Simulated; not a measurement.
# Cs: single points about a listed cell, part 2 of 2

A set of self-consistent runs on Cs under random distortions, further strains and shifts, swapped elements, to map its energy surface near the listed cell.

DFT PBEsol, scalar-relativistic, plane waves, PAW. Earlier steps stand in the parts before.

### Step 7. A distortion of lower symmetry

Against the listed cell: strain xx, yy, zz, yz, xz, xy = +3.1, -0.5, +7.3, +2.9, +3.9, -0.9 %.

The input, input.yaml:

```yaml
crystal:
  lattice:
    - [3.1529642785, -4.3447309698, -0.0094411782]
    - [3.0745308519, 4.2901472509, 0.2454674582]
    - [-2.4831986488, 0.1529574215, 4.6368148077]
  atoms:
    - { symbol: Cs, position: [0.0, 0.0, 0.5] }
basis:
  ecutwfc: 420
kpoints:
  mp_grid: { grid: [10, 10, 10] }
hamiltonian:
  xc: pbesol
scf:
  occupations: { method: gaussian, width: 0.1 }
output:
  forces: true
  stress: true
  eigenvalues: true
  write_density: true
  write_potential: true
  elf: true
  volumetric_format: npy
```

Launch:

```console
$ dft run input.yaml --threads 1 --pin off --max-ram 1331MiB --backend cpu --events-out ev --progress --plain --runs-dir out
```

The log of the run, cut to the lines that bear on the results:

```text
Warning: RAYON_NUM_THREADS=1 ignored (pool sized by the plan → 1); use --threads N
[...]
Pseudopotentials: kind: paw
Pseudopotential: Cs, paw, valence charge 9, recommended cutoff 420 eV (normal), Cs.paw
Functional definition: PBEsol
[...]
Crystal: 1 atoms, lattice volume = 127.084 Å³
Basis set: ecut = 420 eV, 2489 PW (Γ), exchange–correlation on 72×72×72 points (8 copies of the dense FFT grid, shifted against one another)
Bands: 9, of which v1, the nominal top of the filled ones, is band 5 counted from 1 (4 counted from 0)
Symmetry: 2 space group operations
Space group: P-1 (ITA 2), of the structure as read, at distance tolerance 5.0e-5 Å
k-points: 504 of 1000
[...]
SCF iter   1: F=—  HF=-5585.765573 eV  |F-HF|=—  |Δ(HF+E_count)|=         —  Δρ=5.76e-4  dr2=7.53e-4  ethr=1.77e-3  ⟨swp⟩=6.0  Hψ=38031  notcnv=0
[...]
SCF iter   6: F=-5585.766249 eV  HF=-5585.766249 eV  |F-HF|=3.28e-8  |Δ(HF+E_count)|=   8.67e-7  Δρ=3.78e-6  dr2=3.50e-8  ethr=1.11e-9  ⟨swp⟩=10.8  Hψ=33890  notcnv=0
[...]
SCF converged after 6 iterations
Free energy (F): -5585.766249 eV
[...]
E sigma→0 (E₀):  -5585.762607 eV
Entropy (-TS):   -0.007283 eV (-7.283 meV/atom)
Fermi energy:    1.766750 eV
[...]
--- Forces (eV/Å), atoms counted from 1 ---
  atom   1  Cs     0.00000000     0.00000000     0.00000000
[...]
--- Stress (GPa, compression-positive) ---
       -0.251108       0.013812      -0.140666
        0.013812      -0.138823       0.014885
       -0.140666       0.014885      -0.287696
  P = ⅓ Tr σ = -0.2259 GPa (-2.259 kbar)
--- Band table (eV; the first three rows and the last of 504) ---
  k-point 0: bands = ["-22.1845", "-8.9175", "-8.9036", "-8.9027", "0.1733", "3.7544", "3.9185", "4.6339", "5.0185"]
[...]
```

Run time: 92 s. Hardware: 1 thread of an x86-64 CPU, shared host; peak memory 0.82 GiB.

Density in a lattice plane of the grid's cell (edges 5.37 and 5.26 Å, at 0.000 of the third edge), which holds Cs.

Ten even steps from '0' (-0.01 e/Å³) to '9' (1.11 e/Å³):
```
000000000000000000000000
000000000000000000000000
000000000000000000000000
011100000000000000000000
222221000000000000000011
566542100000000000000124
999864210000000000012368
889985210000000000014799
237985210000000000136995
027984200000000000248972
259963100000000001258973
899741000000000001258998
986321000000000001246899
542100000000000000124566
211000000000000000012222
000000000000000000000111
000000000000000000000000
000000000000000000000000
000000000000000000000000
000000000000000000000000
```
Columns run along the first of these edges and rows up along the second, over one cell in 24 and 20 even steps from the bottom left corner. Atoms in the plane (fractional): Cs at (0.00, 0.50).

ELF in the same plane.

Values, 12 rows by 12 columns:
```
0.05 0.05 0.05 0.05 0.06 0.14 0.28 0.37 0.34 0.24 0.13 0.07
0.20 0.28 0.24 0.11 0.04 0.07 0.20 0.35 0.28 0.12 0.05 0.08
0.74 0.79 0.71 0.42 0.09 0.05 0.15 0.26 0.12 0.05 0.16 0.51
0.88 0.89 0.88 0.70 0.19 0.05 0.12 0.15 0.05 0.14 0.62 0.87
0.35 0.55 0.88 0.77 0.22 0.05 0.11 0.08 0.06 0.47 0.86 0.81
0.02 0.36 0.88 0.71 0.14 0.05 0.11 0.05 0.14 0.71 0.88 0.36
0.35 0.81 0.86 0.47 0.06 0.08 0.11 0.05 0.22 0.77 0.88 0.55
0.88 0.87 0.62 0.14 0.05 0.15 0.12 0.05 0.19 0.70 0.88 0.89
0.74 0.51 0.16 0.05 0.12 0.26 0.15 0.05 0.09 0.42 0.71 0.79
0.20 0.08 0.05 0.12 0.28 0.35 0.20 0.07 0.04 0.11 0.24 0.28
0.05 0.07 0.13 0.24 0.34 0.37 0.28 0.14 0.06 0.05 0.05 0.05
0.10 0.10 0.10 0.12 0.18 0.28 0.33 0.28 0.18 0.12 0.10 0.10
```
Columns run along the first of these edges and rows up along the second, over one cell in 12 and 12 even steps from the bottom left corner. Atoms in the plane (fractional): Cs at (0.00, 0.50).

Both are smooth fields of the valence electrons: close to the nuclei they are not physical.

### Step 8. One element swapped, cell strained: Cs → Li, first probe

Against the listed cell: Li takes all sites of Cs, and lengths are scaled by 0.715 as a first guess of the size; strain xx, yy, zz, yz, xz, xy = +6.1, +1.6, +3.1, +0.0, +4.0, +0.0 %.

The input, input.yaml:

```yaml
crystal:
  lattice:
    - [2.2898461994, -3.1494405929, 0.0863140194]
    - [2.2898461994, 3.1494405929, 0.0863140194]
    - [-1.8268323915, 0.0, 3.1790576875]
  atoms:
    - { symbol: Li, position: [0.0, 0.0, 0.5] }
basis:
  ecutwfc: 420
kpoints:
  mp_grid: { grid: [6, 6, 6] }
hamiltonian:
  xc: pbesol
scf:
  occupations: { method: gaussian, width: 0.1 }
output:
  forces: true
  stress: true
  eigenvalues: true
```

Launch:

```console
$ dft run input.yaml --threads 1 --pin off --max-ram 1331MiB --backend cpu --events-out ev --progress --plain --runs-dir out
```

The log of the run, cut to the lines that bear on the results:

```text
Warning: RAYON_NUM_THREADS=1 ignored (pool sized by the plan → 1); use --threads N
[...]
Pseudopotentials: kind: paw
Pseudopotential: Li, paw, valence charge 3, recommended cutoff 420 eV (normal), Li.paw
Functional definition: PBEsol
[...]
Crystal: 1 atoms, lattice volume = 46.846 Å³
Basis set: ecut = 420 eV, 915 PW (Γ), exchange–correlation on 54×54×50 points (8 copies of the dense FFT grid, shifted against one another)
Bands: 6, of which v1, the nominal top of the filled ones, is band 2 counted from 1 (1 counted from 0)
Symmetry: 4 space group operations
Space group: C2/m (ITA 12), of the structure as read, at distance tolerance 3.6e-5 Å
k-points: 68 of 216
[...]
SCF iter   1: F=—  HF=-202.561577 eV  |F-HF|=—  |Δ(HF+E_count)|=         —  Δρ=1.79e-3  dr2=1.25e-3  ethr=1.77e-3  ⟨swp⟩=4.2  Hψ=3176  notcnv=0
[...]
SCF iter   6: F=-202.560280 eV  HF=-202.560280 eV  |F-HF|=8.53e-14  |Δ(HF+E_count)|=  9.75e-12  Δρ=1.26e-8  dr2=1.30e-13  ethr=1.00e-12  ⟨swp⟩=2.0  Hψ=1260  notcnv=0
[...]
SCF converged after 6 iterations
Free energy (F): -202.560280 eV
[...]
E sigma→0 (E₀):  -202.558766 eV
Entropy (-TS):   -0.003030 eV (-3.030 meV/atom)
Fermi energy:    -0.813744 eV
[...]
--- Forces (eV/Å), atoms counted from 1 ---
  atom   1  Li    -0.00000000     0.00000000     0.00000000
[...]
--- Stress (GPa, compression-positive) ---
       -2.818957      -0.000000      -0.138526
       -0.000000      -2.808242       0.000000
       -0.138526       0.000000      -2.762283
  P = ⅓ Tr σ = -2.7965 GPa (-27.965 kbar)
--- Band table (eV; the first three rows and the last of 68) ---
  k-point 0: bands = ["-48.3653", "-3.2706", "6.2859", "6.9022", "7.6530", "9.1523"]
[...]
```

It took 3.5 s on 1 thread of an x86-64 CPU, shared host; peak memory 0.3 GiB.

### Step 9. One element swapped, cell strained: Cs → Li

Edit input.yaml of step 8 so:

```diff
@@ -10,3 +10,3 @@
 kpoints:
-  mp_grid: { grid: [6, 6, 6] }
+  mp_grid: { grid: [12, 12, 14] }
 hamiltonian:
```

Launch:

```console
$ dft run input.yaml --threads 1 --pin off --max-ram 1331MiB --backend cpu --events-out ev --progress --plain --runs-dir out
```

The log of the run, cut to the lines that bear on the results:

```text
Warning: RAYON_NUM_THREADS=1 ignored (pool sized by the plan → 1); use --threads N
[...]
Pseudopotentials: kind: paw
Pseudopotential: Li, paw, valence charge 3, recommended cutoff 420 eV (normal), Li.paw
Functional definition: PBEsol
[...]
Crystal: 1 atoms, lattice volume = 46.846 Å³
Basis set: ecut = 420 eV, 915 PW (Γ), exchange–correlation on 54×54×50 points (8 copies of the dense FFT grid, shifted against one another)
Bands: 6, of which v1, the nominal top of the filled ones, is band 2 counted from 1 (1 counted from 0)
Symmetry: 4 space group operations
Space group: C2/m (ITA 12), of the structure as read, at distance tolerance 3.6e-5 Å
k-points: 554 of 2016
[...]
SCF iter   1: F=—  HF=-202.561979 eV  |F-HF|=—  |Δ(HF+E_count)|=         —  Δρ=1.73e-3  dr2=1.04e-3  ethr=1.77e-3  ⟨swp⟩=4.2  Hψ=25830  notcnv=0
[...]
SCF iter   6: F=-202.560672 eV  HF=-202.560672 eV  |F-HF|=2.84e-14  |Δ(HF+E_count)|=  1.07e-11  Δρ=5.85e-9  dr2=1.74e-14  ethr=1.00e-12  ⟨swp⟩=2.0  Hψ=10212  notcnv=0
[...]
SCF converged after 6 iterations
Free energy (F): -202.560672 eV
[...]
E sigma→0 (E₀):  -202.558827 eV
Entropy (-TS):   -0.003691 eV (-3.691 meV/atom)
Fermi energy:    -0.856937 eV
[...]
--- Forces (eV/Å), atoms counted from 1 ---
  atom   1  Li    -0.00000000     0.00000000     0.00000000
[...]
--- Stress (GPa, compression-positive) ---
       -2.822739      -0.000000      -0.422205
       -0.000000      -2.780513       0.000000
       -0.422205       0.000000      -2.762146
  P = ⅓ Tr σ = -2.7885 GPa (-27.885 kbar)
--- Band table (eV; the first three rows and the last of 554) ---
  k-point 0: bands = ["-48.3616", "-3.2704", "6.2888", "6.9028", "7.6517", "9.1528"]
[...]
```

Wall time 18 s (1 thread of an x86-64 CPU, shared host); peak memory 0.48 GiB.

### Step 10. Results

This closing draws on all 2 parts.

| step | case | energy (meV/atom) | pressure (GPa) | largest force (eV/Å) | gap on the mesh (eV) |
| --- | --- | --- | --- | --- | --- |
| 3 | substitution of an element, cell strained: Cs → K | n/a | -0.4 | 0.00 | 0.00 |
| 5 | a distortion that keeps the symmetry | +0.0 | -0.1 | 0.00 | 0.00 |
| 6 | random moves and strain, cell strained | +15.2* | -0.2 | 0.00 | 0.00 |
| 7 | a distortion of lower symmetry | +22.7 | -0.2 | 0.00 | 0.00 |
| 9 | one element swapped, cell strained: Cs → Li | n/a | -2.8 | 0.00 | 0.00 |

Energies are counted from step 5, with the smearing taken to zero; a star marks another k mesh, which can shift energies by itself, so starred rows don't rank against the others. Other atoms or functionals have another zero of energy (n/a). A gap of 0.00 means none on the mesh at this level.

What this shows: With one atom in the cell, moving it shifts the whole crystal, so no force arises from that. The distorted cells of the listed formula and level show no gap on the mesh.
